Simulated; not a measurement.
# MgAu: what a guessed cell relaxes into, part 4 of 4

The task: take a trial cell of MgAu to zero force and stress.

DFT PBE, scalar-relativistic, plane waves, PAW. Earlier steps stand in the parts before.

## Step 5: Changing settings: mp_grid.grid [27, 27, 1], xc lda, occupations.width 0.3, ecutwfc left out

File input.yaml:

```yaml
crystal:
  lattice:
    - [3.0571807151, 0.0, 0.0]
    - [0.0, 3.0571807151, 0.0]
    - [0.0, 0.0, 27.0735392]
  atoms:
    - { symbol: Mg, position: [0.5, 0.5, 0.3259386492] }
    - { symbol: Au, position: [0.0, 0.0, 0.2650442984] }
  periodic: [true, true, false]
kpoints:
  mp_grid: { grid: [27, 27, 1] }
hamiltonian:
  xc: lda
scf:
  occupations: { method: gaussian, width: 0.3 }
output:
  forces: true
  eigenvalues: true
  stress: true
```

Launch:

```
dft run input.yaml --threads 1 --pin off --max-ram 2048MiB --backend cpu --events-out ev --progress --plain --runs-dir out
```

The log of the run, shortened:

```text
Warning: RAYON_NUM_THREADS=1 ignored (pool sized by the plan → 1); use --threads N
[...]
Pseudopotentials: kind: paw
Pseudopotential: Mg, paw, valence charge 10, recommended cutoff 420 eV (normal), Mg.paw
Pseudopotential: Au, paw, valence charge 19, recommended cutoff 420 eV (normal), Au.paw
Functional definition: SPW92
[...]
Crystal: 2 atoms, lattice volume = 253.039 Å³
Basis set: ecut = 420 eV, 4923 PW (Γ)
[...]
       -2.634478       0.000000       0.000000
        0.000000      -2.634478       0.000000
        0.000000       0.000000       0.000000
  P = ½ c Tr σ = -2.6345 N/m
--- Band table (eV; the first three rows and the last of 105) ---
  k-point 0: bands = ["-110.1028", "-79.9270", "-61.4118", "-61.3850", "-61.3850", "-47.3604", "-47.3382", "-47.3382", "-11.9762", "-9.8452", "-9.4128", "-7.9866", "-7.9866", "-7.4456", "-6.4719", "-3.3820", "-0.8119 (-0.8333°)", "0.1545", "0.6542"]
[...]
  ° read free of the cell's end (the report's vacuum.weakly_bound_levels)
```

It took 46 s on 1 thread of Arm Neoverse V1, shared host; peak memory 0.66 GiB.

```csv
run,ending,energy change,gap (eV),force (eV/Å),cycles,time
step 4,converged,-,0.00,0.00,-,5.5 min
variant,converged,not comparable,0.00,0.47,7,46 s
```

Total energies don't compare across a change of functional; the largest force goes from 0.00 to 0.47 eV/Å. The k-point mesh and smearing changed too.

## Step 6: Relaxation repeated from the relaxed cell

File input.yaml:

```yaml
crystal:
  lattice:
    - [3.0571807151, 0.0, 0.0]
    - [0.0, 3.0571807151, 0.0]
    - [0.0, 0.0, 27.0735392]
  atoms:
    - { symbol: Mg, position: [0.5, 0.5, 0.3259386492] }
    - { symbol: Au, position: [0.0, 0.0, 0.2650442984] }
  periodic: [true, true, false]
basis:
  ecutwfc: 420
kpoints:
  mp_grid: { grid: [18, 18, 1] }
hamiltonian:
  xc: pbe
scf:
  occupations: { method: gaussian, width: 0.1 }
output:
  forces: true
  stress: true
  eigenvalues: true
  write_density: true
  write_potential: true
  elf: true
  volumetric_format: npy
relax:
  adjacent_minimum: "off"
  f_tol: 0.01
  max_steps: 80
  cell: { stress_2d_tol: 0.02 }
```

Launch:

```
dft run input.yaml --threads 1 --pin off --max-ram 2048MiB --backend cpu --events-out ev --progress --plain --runs-dir out
```

The log of the run, shortened:

```text
Warning: RAYON_NUM_THREADS=1 ignored (pool sized by the plan → 1); use --threads N
[...]
[... 4 set-up lines as earlier in the session ...]
[...]
Crystal: 2 atoms, lattice volume = 253.039 Å³
[...]
--- Relaxed structure (1 steps of the walk, 1 accepted, 1 SCFs on fresh bases) ---
  F+E_penalty+E_count = -15072.96130117 eV   max|allowed force component| = 7.196e-4 eV/Å   (the final SCF, on the basis selected at the relaxed cell)
  cell:  # Å, volume = 253.0389 Å³
    - [3.0571807151, 0.0, 0.0]
    - [0.0, 3.0571807151, 0.0]
    - [0.0, 0.0, 27.0735392]
  atoms:
    - { symbol: Mg, position: [0.49999999999999994, 0.49999999999999994, 0.32593864919999993] }
    - { symbol: Au, position: [0.0, 0.0, 0.2650442984] }
```

Wall time 84 s (1 thread of Arm Neoverse V1, shared host); peak memory 0.57 GiB.

Step by step:

```csv
step,energy from step 1 (eV/cell),largest force component (eV/Å),area (Å²)
1,0.0000,0.0007,9.346
2,0.0000,0.0007,9.346
```

Step 1 is the start. The plane-wave basis is chosen anew at step 2, where the geometry repeats and the energy can jump.

```csv
,before,after
a (Å),3.057,3.057
b (Å),3.057,3.057
γ (°),90.0,90.0
area (Å²/atom),4.67,4.67
thickness between outermost nuclei (Å),1.65,1.65
shortest distance (Å),2.719,2.719
layer group,p4mm (No. 55),p4mm (No. 55)
```

Density in a lattice plane of the grid's cell (edges 3.06 and 27.07 Å, at 0.000 of the third edge), which holds Au.

Ten even steps from '0' (0.00 e/Å³) to '9' (9.29 e/Å³):
```
000000
000000
000000
000000
000000
000000
000000
000000
000000
000000
000000
000000
000000
100000
940004
000000
000000
000000
000000
000000
```
Columns run along the first of these edges and rows up along the second, over one cell in 6 and 20 even steps from the bottom left corner. Atoms in the plane (fractional): Au at (0.00, 0.27).

ELF in the same plane.

Ten even steps from ' ' (0.00) to '@' (0.61):
```
            
            
            
            
            
            
            
            
            
            
            
--==++++++==
**##@@@@@@##
**++++++++++
@@%%++--++%%
--::......::
            
            
            
            
```
Columns run along the first of these edges and rows up along the second, over one cell in 6 and 20 even steps from the bottom left corner. Atoms in the plane (fractional): Au at (0.00, 0.27).

Both are smooth fields of the valence electrons: close to the nuclei they are not physical.

Maxima of ELF outside the ion cores: 0.64 outside the outer layer, 1.8 Å from Mg.

## Step 7: Variant: ecutrho_ratio 12, mp_grid.grid [22, 22, 1], f_tol 0.05, max_displacement 0.3

input.yaml: that of step 6 with these lines changed.

```diff
@@ -11,4 +11,5 @@
   ecutwfc: 420
+  ecutrho_ratio: 12
 kpoints:
-  mp_grid: { grid: [18, 18, 1] }
+  mp_grid: { grid: [22, 22, 1] }
 hamiltonian:
@@ -19,12 +20,9 @@
   forces: true
+  eigenvalues: true
   stress: true
-  eigenvalues: true
-  write_density: true
-  write_potential: true
-  elf: true
-  volumetric_format: npy
 relax:
   adjacent_minimum: "off"
-  f_tol: 0.01
+  f_tol: 0.05
   max_steps: 80
   cell: { stress_2d_tol: 0.02 }
+  max_displacement: 0.3
```

Launch:

```
dft run input.yaml --threads 1 --pin off --max-ram 2048MiB --backend cpu --events-out ev --progress --plain --runs-dir out
```

The log of the run, shortened:

```text
Warning: RAYON_NUM_THREADS=1 ignored (pool sized by the plan → 1); use --threads N
[...]
[... 4 set-up lines as earlier in the session ...]
[...]
Crystal: 2 atoms, lattice volume = 253.039 Å³
[...]
--- Relaxed structure (1 steps of the walk, 1 accepted, 1 SCFs on fresh bases) ---
  F+E_penalty+E_count = -15072.96031181 eV   max|allowed force component| = 5.490e-4 eV/Å   (the final SCF, on the basis selected at the relaxed cell)
  cell:  # Å, volume = 253.0389 Å³
    - [3.0571807151, 0.0, 0.0]
    - [0.0, 3.0571807151, 0.0]
    - [0.0, 0.0, 27.0735392]
  atoms:
    - { symbol: Mg, position: [0.49999999999999994, 0.49999999999999994, 0.32593864919999993] }
    - { symbol: Au, position: [0.0, 0.0, 0.2650442984] }
```

It took 98 s on 1 thread of Arm Neoverse V1, shared host; peak memory 0.92 GiB.

```csv
run,ending,energy change,gap (eV),force (eV/Å),cycles,time
step 6,converged,0,0.00,0.00,-,84 s
variant,converged,+0.5 meV/atom,0.00,0.00,-,98 s
```

Changing the numerical grids, k-point mesh, convergence setting and walk settings leaves the energy as it was (+0.5 meV/atom).

## Step 8: Results

The summary covers parts 1 to 4. Changes of volume or cell count from the first structure of part 1.

| quantity | value |
| --- | --- |
| symmetry at the end (tolerance 0.05 Å) | layer group p4mm (No. 55) |
| relaxed cell | a = 3.057 Å, b = 3.057 Å, γ = 90.0° |
| area | 4.67 Å²/atom |
| thickness between outermost nuclei | 1.65 Å |
| energy over the elements | +0.08 eV/atom |
| gap on the mesh | none (metal) |

In words: The layer group p4mm (No. 55) is kept, and the area per atom shrinks by 12.8 % from the first guess. The formation energy is positive, so the separate elements lie lower. No finished test with a distortion of lower symmetry is shown, so the end may be a saddle point. Spin-orbit coupling is left out for Au. 
